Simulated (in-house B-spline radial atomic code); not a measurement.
**Np¹⁴⁺: starting-point dependence of G0W0 and RPA**

G0W0 and RPA are one-shot methods. How much does the choice of start matter for Np¹⁴⁺?

Program: an in-house B-spline radial atomic code, version 1. Level of theory: RPA, second order, AC-SOSEX and G0W0 (contour deformation) on a scalar-relativistic mean field, all electrons; no spin-orbit coupling, Breit or QED terms, no two-electron picture change. These are calculated values, not measurements, unless marked.

## (1) The atom as given

```
element               : neptunium (Z = 93)
charge                : +14
electrons             : 79
configuration         : [Xe] 4f14 5d10 6s1
next ion, run as well : [Xe] 4f14 5d10
Hamiltonian           : scalar-relativistic (spin-free one-electron X2C), finite nucleus
starts                : Hartree-Fock, PBE, PBEsol, CAM-B3LYP
```

Outer shells as boxes (Hund's rule):

Np14+
```
[Xe] core
4f [↑↓][↑↓][↑↓][↑↓][↑↓][↑↓][↑↓]
5d [↑↓][↑↓][↑↓][↑↓][↑↓]
6s [↑ ]
```

## (2) The run with the Hartree-Fock start

Settings, as recorded:

```ini
Z = 93
electrons = 79.0
configuration = [Xe] 4f14 5d10 6s1
hamiltonian = x2c
method = hf
lmax = 9
rms_radius = 5.743554869145866
spin_polarised = True
box_radius = 5.25
intervals = 63
```

Launch:

```console
python run_gw.py task.json out
```

task.json lists these runs, among others, and the program works through them in turn.

After this run come: The run with the PBE start; The run with the PBEsol start; The run with the CAM-B3LYP start.

What does the calculation give? Wanted: highest level, mean field; highest level, G0W0; RPA correlation energy; RPA+SOSEX.

**Answer**, as computed:

```
                                          quantity                                                              value
   highest level, mean field (range over the runs)                                              -252.58 to -247.64 eV
         highest level, G0W0 (range over the runs)                                              -255.71 to -255.31 eV
                            RPA correlation energy                                           -7.453 to -7.092 hartree
                                         RPA+SOSEX                                         -5.4974 to -5.2250 hartree
tabulated theoretical ionisation energy (6s shell)  252.00 ± 3 eV (NIST Atomic Spectra Database, ionization energies)
               G0W0 removal energy less that value                                                  +3.31 to +3.71 eV
```

G0W0 turns a spread of 4.93 eV among the starts into one of 0.40 eV, 8.1 % of it. Starts without exact exchange bind the level too weakly, through self-interaction, and G0W0 pulls it down by 8.0 eV. The RPA energy is largest in size on PBEsol and smallest on Hartree-Fock, 4.8 % apart. All runs miss the tabulated theoretical ionisation energy, 252.00 ± 3 eV, by about +3.65 eV (+1.4 %), far more than they differ among themselves. The tabulated value's own uncertainty covers most of the miss, so the miss is not established. Read as a removal energy, the bare PBE level is off by -4.36 eV (-1.7 %) and the nearest bare level, Hartree-Fock's, by +0.577 eV. As differences of total energies the mean miss over the starts is 3.3 eV for mean field, 3.3 eV for RPA, 2.6 eV for RPA+SOSEX. The reference's uncertainty exceeds the spread between them.

Timing: 4 timed runs behind this needed 13 to 17 s of wall time each, on one thread (processor not recorded).
